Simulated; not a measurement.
This script for a single point of Na3AlCl6, space group Fm-3m with the DFT code, driven from Python holds a mistake.

Script `run_scf.py`:
```python
# -*- coding: utf-8 -*-
"""Single point of Na3AlCl6."""

from collections import Counter

import dft as az
import numpy as np


def main():
    na3alcl6 = (
        az.Lattice.from_parameters(7.090004, 7.090004, 7.090004, alpha=60.0, beta=60.0, gamma=60.0)
        .atom("Na", (0.75, 0.75, 0.75))
        .atom("Na", (0.25, 0.25, 0.25))
        .atom("Na", (0.5, 0.5, 0.5))
        .atom("Al", (0.0, 0.0, 0.0))
        .atom("Cl", (0.767757, 0.232243, 0.232243))
        .atom("Cl", (0.232243, 0.232243, 0.767757))
        .atom("Cl", (0.232243, 0.767757, 0.767757))
        .atom("Cl", (0.232243, 0.767757, 0.232243))
        .atom("Cl", (0.767757, 0.232243, 0.767757))
        .atom("Cl", (0.767757, 0.767757, 0.232243))
    )

    # functional, basis and sampling
    calculation = (
        na3alcl6.calculation()
        .functional("r2SCAN")
        .basis(550)
        .kpoints(spacing=0.36)
        .occupations("fixed")
        .charge(-2)
        .scf(max_iterations=85)
        .stress()
    )
    session = calculation.session()
    planned = session.plan(threads=1)
    result = planned.execute()
    report = result.report

    print("%-22s %14.5f eV" % ("F = E - TS", report["free_energy_ev"]))
    print("%-22s %14.5f eV" % ("E", report["internal_energy_ev"]))
    print("%-22s %14.5f eV" % ("Harris-Foulkes", report["harris_foulkes_ev"]))
    print("%-22s %14.5f eV" % ("Fermi level", report["fermi_energy_ev"]))

    # the stress is positive in compression
    stress = np.array(report["stress_gpa"])
    print(f"pressure {np.trace(stress) / 3:.3f} GPa")
    print(np.round(stress, 3) + 0.0)

    told = Counter((n["data"]["severity"], n["data"]["kind"]) for n in result.notices if n["event"] == "notice")
    for (severity, kind), count in sorted(told.items()):
        print(f"{severity:8s} {kind} x{count}")


if __name__ == "__main__":
    main()
```

```console
$ python run_scf.py
RunWarning: iter 1: σ=0 fill of 37 bands saw a band overlap (occupied 7.6676 eV > unoccupied 6.2126 eV) — on an unconverged iterate often a transient of an unconverged empty band; one that stands at the close is told there (band_overlap_at_count); if the run [...]
RunWarning: the bands overlap at the fill by count (37 filled at each k-point of a channel): the highest filled level, 7.139535 eV at k-index 7, stands 1.5686 eV over the lowest empty one, 5.570933 eV at k-index 0, so that a fill of the lowest levels lies [...]
F = E - TS               -11512.58876 eV
E                        -11512.58876 eV
Harris-Foulkes           -11512.58876 eV
Fermi level                   7.13954 eV
pressure 0.731 GPa
[[0.731 0.    0.   ]
 [0.    0.731 0.   ]
 [0.    0.    0.731]]
audit    band_cg_iterations x1
audit    preconditioner_resolved x1
warning  band_overlap_at_count x1
warning  metallic_iterate x1
```
(Warnings from the package without file and line, shortened.)

The script ran to its end, but the result can't be trusted. Why?

The fault: the net charge is wrong for this system. The cap on steps that the faulty run carried goes too. The correction:

```diff
--- before
+++ after
@@ -31,4 +31,2 @@
         .occupations("fixed")
-        .charge(-2)
-        .scf(max_iterations=85)
         .stress()
```

The mended script runs so:

```console
$ python run_scf.py
F = E - TS               -11525.87574 eV
E                        -11525.87574 eV
Harris-Foulkes           -11525.87574 eV
Fermi level                   0.90014 eV
pressure -0.949 GPa
[[-0.949  0.     0.   ]
 [ 0.    -0.949  0.   ]
 [ 0.     0.    -0.949]]
audit    band_cg_iterations x1
audit    loop_bands_changed x1
audit    preconditioner_resolved x1
```

Caveats:
- Total energies depend on the potentials; only differences at equal settings carry meaning. A total without «per atom» is that of the cell as typed.
- With fixed filling the reported Fermi level is the top filled level among the k-points of the SCF.
- The zero of the levels is a convention of the potentials, so an absolute Fermi energy is no work function.
- Pressure is positive in compression.
- The structure comes from a database of computed cells and needn't be a stable or known phase.

(A comment or docstring line of the script was reworded after the run, the code is as it ran; lines on the test bed's own set-up are left out of the output.)

Time and hardware: 6 timed runs behind this (inputs of 10 atoms) took 13 to 18 s of wall time each (median 15 s), on one thread (processor not recorded). The program was a development build.
